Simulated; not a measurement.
# MgSc: trial inputs, part 2 of 2

Aim: change settings of a sound input for MgSc at random, sound and unsound, see how each run ends, and step back from each failure until it runs.

DFT PBE, scalar-relativistic, plane waves, PAW for the reference; the trials change it, as their inputs show.

These settings were drawn at random to show what each does; none of the numbers is a converged property of the crystal.

The input of step 2, to which the differences refer:

```yaml
crystal:
  lattice:
    - [3.59645124, 0.0, 0.0]
    - [0.0, 3.59645124, 0.0]
    - [0.0, 0.0, 3.59645124]
  atoms:
    - { symbol: Mg, position: [0.0, 0.0, 0.0] }
    - { symbol: Sc, position: [0.5, 0.5, 0.5] }
basis:
  ecutwfc: 420
kpoints:
  mp_grid: { grid: [4, 4, 4] }
hamiltonian:
  xc: pbe
scf:
  occupations: { method: gaussian, width: 0.1 }
output:
  forces: true
  stress: true
  eigenvalues: true
```

## Step 8: Trial 5

Changes to input.yaml since step 2:

```diff
@@ -14,2 +14,3 @@
   xc: pbe
+  dispersion: d3bjatm
 scf:
@@ -20 +21,4 @@
   eigenvalues: true
+magnetization:
+  spin_polarized: true
+  initial_magnetization: 2.0
```

On the command line:

```console
> dft run input.yaml --threads 1 --pin off --max-ram 1331MiB --backend cpu --events-out ev --progress --plain --runs-dir out
```

What it wrote, cut to the lines that bear on the results:

```text
Warning: RAYON_NUM_THREADS=1 ignored (pool sized by the plan → 1); use --threads N
[...]
Pseudopotentials: kind: paw
Pseudopotential: Mg, paw, valence charge 10, recommended cutoff 420 eV (normal), Mg.paw
Pseudopotential: Sc, paw, valence charge 11, recommended cutoff 420 eV (normal), Sc.paw
Functional definition: PBE
[...]
Crystal: 2 atoms, lattice volume = 46.518 Å³
Basis set: ecut = 420 eV, 925 PW (Γ), exchange–correlation on 50×50×50 points (8 copies of the dense FFT grid, shifted against one another)
Bands: 16, of which v1, the nominal top of the filled ones, is band 11 counted from 1 (10 counted from 0)
Symmetry: 48 space group operations
Space group: Pm-3m (ITA 221), of the structure as read, at distance tolerance 3.6e-5 Å
Magnetic group: BNS 221.92 (UNI 1594), of the structure as read, at distance tolerance 3.6e-5 Å
k-points: 10 of 64
[...]
Starting moments: Σ|m| = 2 μB on 2 of 2 sites
[...]
Absolute magnetization: 0.2151 μB (∫|ρ↑−ρ↓|, with the PAW one-centre terms)
Spin contamination: 0.0000 ħ² per cell (⟨S²⟩ above its minimum at these occupations)
Per-site moments (μB) at R_I (Å): [(0.02791701510078203, 1.2847799816412184), (0.10421513380769701, 1.2847799816412184)]
Free energy (F): -4060.252874 eV
[...]
E sigma→0 (E₀):  -4060.242567 eV
Entropy (-TS):   -0.020614 eV (-10.307 meV/atom)
Fermi energy:    7.515094 eV
[...]
--- Forces (eV/Å), atoms counted from 1 ---
  atom   1  Mg     0.00000000     0.00000000     0.00000000
  atom   2  Sc     0.00000000     0.00000000     0.00000000
[...]
--- Stress (GPa, compression-positive) ---
       -1.726326      -0.000000       0.000000
       -0.000000      -1.726326       0.000000
        0.000000       0.000000      -1.726326
  P = ⅓ Tr σ = -1.7263 GPa (-17.263 kbar)
--- Band table (eV; the first three rows and the last of 20) ---
  k-point 0 ↑: bands = ["-67.4751", "-42.2475", "-34.2272", "-34.2272", "-34.2272", "-20.8274", "-20.8274", "-20.8274", "1.5708", "7.4301", "7.4301", "9.9366", "9.9366", "9.9366", "12.7081", "12.7081"]
[...]
```

It took 4.6 s on 1 thread of an x86-64 CPU, shared host; peak memory 0.32 GiB.

The run converges in 14 SCF iterations on 10 irreducible k-points: pressure -1.73 GPa, no gap on the mesh, cell moment 0.22 μB.

## Step 9: Trial 6

Changes to input.yaml since step 2:

```diff
@@ -9,7 +9,8 @@
 basis:
-  ecutwfc: 420
+  ecutwfc: 270
+  ecutrho_ratio: 5
 kpoints:
-  mp_grid: { grid: [4, 4, 4] }
+  mp_grid: { grid: [4, 1, 5] }
 hamiltonian:
-  xc: pbe
+  xc: hiss
 scf:
```

On the command line:

```console
> dft run input.yaml --threads 1 --pin off --max-ram 1331MiB --backend cpu --events-out ev --progress --plain --runs-dir out
```

What it wrote:

```text
Error: inconsistent input (scf.exx.singularity, hamiltonian.xc): left to auto with a screened hybrid — auto would keep the own limit of the kernel of several ranges that all end (none), and with it the interaction's periodic images, which move energies and levels by what the mesh and the cell leave; type `singularity: none` to keep the periodic images (the run warns where they are large; a level whose exchange reaches to infinity bars it) or, where the run takes it, `regularized` to take out those of a point-like hole
```

Wall time 2.5 s (1 thread, shared host); peak memory 0.11 GiB.

The program refuses the input.

## Step 10: Trial 6, with the functional set back

Changes to input.yaml since step 9:

```diff
@@ -14,3 +14,3 @@
 hamiltonian:
-  xc: hiss
+  xc: pbe
 scf:
```

On the command line:

```console
> dft run input.yaml --threads 1 --pin off --max-ram 1331MiB --backend cpu --events-out ev --progress --plain --runs-dir out
```

What it wrote, cut to the lines that bear on the results:

```text
Warning: basis.ecutwfc = 270 eV is below the records' recommended 420 eV, and the density's cutoff is lower with it unless basis.ecutrho_ratio is high enough to keep the records' density cutoff: compare with a run at a higher cutoff
Warning: basis.ecutrho_ratio = 5 (ecutrho = 1350 eV) is below the records' recommended 1680 eV
Warning: crystal.symmetry: narrowed to the stabiliser of the k-point mesh — unitary ops 48 → 8; excluded 40 operations that carry a point of the 4×1×5 mesh (shift [0, 0, 0]) off the mesh (the run samples exactly the mesh kpoints.mp_grid names, as under crystal.symmetry.detect: false, and [...]
Warning: RAYON_NUM_THREADS=1 ignored (pool sized by the plan → 1); use --threads N
[...]
Pseudopotentials: kind: paw
Pseudopotential: Mg, paw, valence charge 10, recommended cutoff 420 eV (normal), Mg.paw
Pseudopotential: Sc, paw, valence charge 11, recommended cutoff 420 eV (normal), Sc.paw
Functional definition: PBE
[...]
Crystal: 2 atoms, lattice volume = 46.518 Å³
Basis set: ecut = 270 eV, 461 PW (Γ), exchange–correlation on 48×48×48 points (8 copies of the dense FFT grid, shifted against one another)
Bands: 15, of which v1, the nominal top of the filled ones, is band 11 counted from 1 (10 counted from 0)
Symmetry: 8 space group operations
k-points: 9 of 20
[...]
SCF iter   1: F=—  HF=-4060.899077 eV  |F-HF|=—  |Δ(HF+E_count)|=         —  Δρ=2.44e-2  dr2=1.55e-1  ethr=1.77e-3  ⟨swp⟩=4.4  Hψ=649  notcnv=0
[...]
SCF iter   7: F=-4060.897381 eV  HF=-4060.897381 eV  |F-HF|=2.54e-9  |Δ(HF+E_count)|=   3.86e-8  Δρ=4.08e-6  dr2=7.54e-9  ethr=4.76e-10  ⟨swp⟩=4.0  Hψ=403  notcnv=0
[...]
SCF converged after 7 iterations
Free energy (F): -4060.897381 eV
[...]
E sigma→0 (E₀):  -4060.888544 eV
Entropy (-TS):   -0.017674 eV (-8.837 meV/atom)
Fermi energy:    7.815256 eV
[...]
--- Forces (eV/Å), atoms counted from 1 ---
  atom   1  Mg    -0.00000000     0.00000000     0.00000000
  atom   2  Sc    -0.00000000     0.00000000     0.00000000
[...]
--- Stress (GPa, compression-positive) ---
       11.115670       0.000000       0.000000
        0.000000     -26.633572       0.000000
        0.000000       0.000000      11.331471
  P = ⅓ Tr σ = -1.3955 GPa (-13.955 kbar)
--- Band table (eV; the first three rows and the last of 9) ---
  k-point 0: bands = ["-67.9118", "-42.0695", "-34.6907", "-34.6651", "-34.6425", "-20.6871", "-20.5938", "-20.5887", "1.6065", "7.5547", "7.5691", "10.1662", "10.1728", "10.1909", "12.7202"]
[...]
```

It took 1.2 s on 1 thread of an x86-64 CPU, shared host; peak memory 0.28 GiB.

The run converges in 7 SCF iterations on 9 irreducible k-points: energy 645 meV per atom below the reference, pressure -1.40 GPa, no gap on the mesh. It warns that the cutoff lies under the recommended one; that the mesh lowers the symmetry.

## Step 11: Trial 7

Input file input.yaml:

```yaml
crystal:
  lattice:
    - [3.7623100921, -0.0885253304, -0.044749761]
    - [-0.0885253304, 3.5722921355, -0.0097576832]
    - [-0.044749761, -0.0097576832, 3.6341405346]
  atoms:
    - { symbol: Mg, position: [0.0, 0.0, 0.0] }
    - { symbol: Sc, position: [0.5, 0.5, 0.5] }
basis:
  ecutwfc: 360
  ecutrho_ratio: -4
kpoints:
  mp_grid: { grid: [4, 4, 4] }
hamiltonian:
  xc: pbe
scf:
  occupations: { method: cold, width: 0.12 }
  max_iter: 81
output:
  forces: true
  stress: true
  eigenvalues: true
```

On the command line:

```console
> dft run input.yaml --threads 1 --pin off --max-ram 1331MiB --backend cpu --events-out ev --progress --plain --runs-dir out
```

What it wrote:

```text
Error: YAML parse error: error: line 11 column 18: invalid u32
  --> <input>:11:18
   |
 9 | basis:
10 |   ecutwfc: 360
11 |   ecutrho_ratio: -4
   |                  ^ invalid u32
12 | kpoints:
13 |   mp_grid: { grid: [4, 4, 4] }
   |
```

Wall time 0.02 s (1 thread, shared host); peak memory 0.05 GiB.

The program refuses the input.

## Step 12: Trial 7, with the density cutoff set back

Changes to input.yaml since step 11:

```diff
@@ -10,3 +10,2 @@
   ecutwfc: 360
-  ecutrho_ratio: -4
 kpoints:
```

On the command line:

```console
> dft run input.yaml --threads 1 --pin off --max-ram 1331MiB --backend cpu --events-out ev --progress --plain --runs-dir out
```

What it wrote, cut to the lines that bear on the results:

```text
Warning: basis.ecutwfc = 360 eV is below the records' recommended 420 eV, and the density's cutoff is lower with it unless basis.ecutrho_ratio is high enough to keep the records' density cutoff: compare with a run at a higher cutoff
Warning: RAYON_NUM_THREADS=1 ignored (pool sized by the plan → 1); use --threads N
[...]
Pseudopotentials: kind: paw
Pseudopotential: Mg, paw, valence charge 10, recommended cutoff 420 eV (normal), Mg.paw
Pseudopotential: Sc, paw, valence charge 11, recommended cutoff 420 eV (normal), Sc.paw
Functional definition: PBE
[...]
Crystal: 2 atoms, lattice volume = 48.807 Å³
Basis set: ecut = 360 eV, 755 PW (Γ), exchange–correlation on 48×48×48 points (8 copies of the dense FFT grid, shifted against one another)
Bands: 15, of which v1, the nominal top of the filled ones, is band 11 counted from 1 (10 counted from 0)
Symmetry: 2 space group operations
Space group: P-1 (ITA 2), of the structure as read, at distance tolerance 3.7e-5 Å
k-points: 36 of 64
[...]
Free energy (F): -4059.563997 eV
[...]
E sigma→0 (E₀):  -4059.563011 eV
Entropy (-TS):   -0.002959 eV (-1.479 meV/atom)
Fermi energy:    7.094025 eV
Step filling:    the computed levels leave a gap of 0.0174 eV = 0.1 smearing widths at the electron count; against every level under it full and every level over it empty, smearing changes F+E_penalty+E_count by -2.804 meV and its σ→0 estimate by -1.818 meV
[...]
--- Forces (eV/Å), atoms counted from 1 ---
  atom   1  Mg     0.00000000     0.00000000     0.00000000
  atom   2  Sc     0.00000000     0.00000000     0.00000000
[...]
--- Stress (GPa, compression-positive) ---
       -1.916243       2.245341       1.442673
        2.245341      -2.033416       0.254021
        1.442673       0.254021      -1.506979
  P = ⅓ Tr σ = -1.8189 GPa (-18.189 kbar)
--- Band table (eV; the first three rows and the last of 36) ---
  k-point 0: bands = ["-68.0396", "-42.7938", "-34.8022", "-34.7899", "-34.7833", "-21.3856", "-21.3647", "-21.3623", "1.2984", "7.0248", "7.0731", "9.3003", "9.3591", "9.4960", "11.4622"]
[...]
```

Run time: 2.7 s. Hardware: 1 thread of an x86-64 CPU, shared host; peak memory 0.31 GiB.

The run converges in 6 SCF iterations on 36 irreducible k-points: energy 17.3 meV per atom above the reference, pressure -1.82 GPa, no gap on the mesh. It warns that the cutoff lies under the recommended one.

## Step 13: Summary of the trials

This closing draws on all 2 parts.

| trial | keys drawn | first outcome | set back | last run, energy against the reference (per atom) | its CPU time |
| --- | --- | --- | --- | --- | --- |
| 1 | the band count, the charge, the wavefunction cutoff, the SCF limits, the k-points, the occupations | converged | none | n/a | 2.3 s |
| 2 | the mixing, the occupations, the outputs asked, the solver | converged | none | -20.6 meV | 4.3 s |
| 3 | the charge, the solver, the functional | refused | the solver | n/a | 1.1 s |
| 4 | the structure, the wavefunction cutoff, the occupations, the spin settings, the task | converged | none | 228 meV | 4 s |
| 5 | the dispersion correction, the spin settings | converged | none | n/a | 4.5 s |
| 6 | the wavefunction cutoff, the k-points, the density cutoff, the functional | refused | the functional | -645 meV | 1.2 s |
| 7 | the structure, the wavefunction cutoff, the occupations, the density cutoff | refused | the density cutoff | 17.3 meV | 2.7 s |

Of the 7 drawn inputs in this table 4 converged at once. Energies (at zero smearing) are compared only where functional, U, dispersion, potentials, charge, fields and number of atoms are the reference's. These settings were drawn at random to show what each does; none of the numbers is a converged property of the crystal.
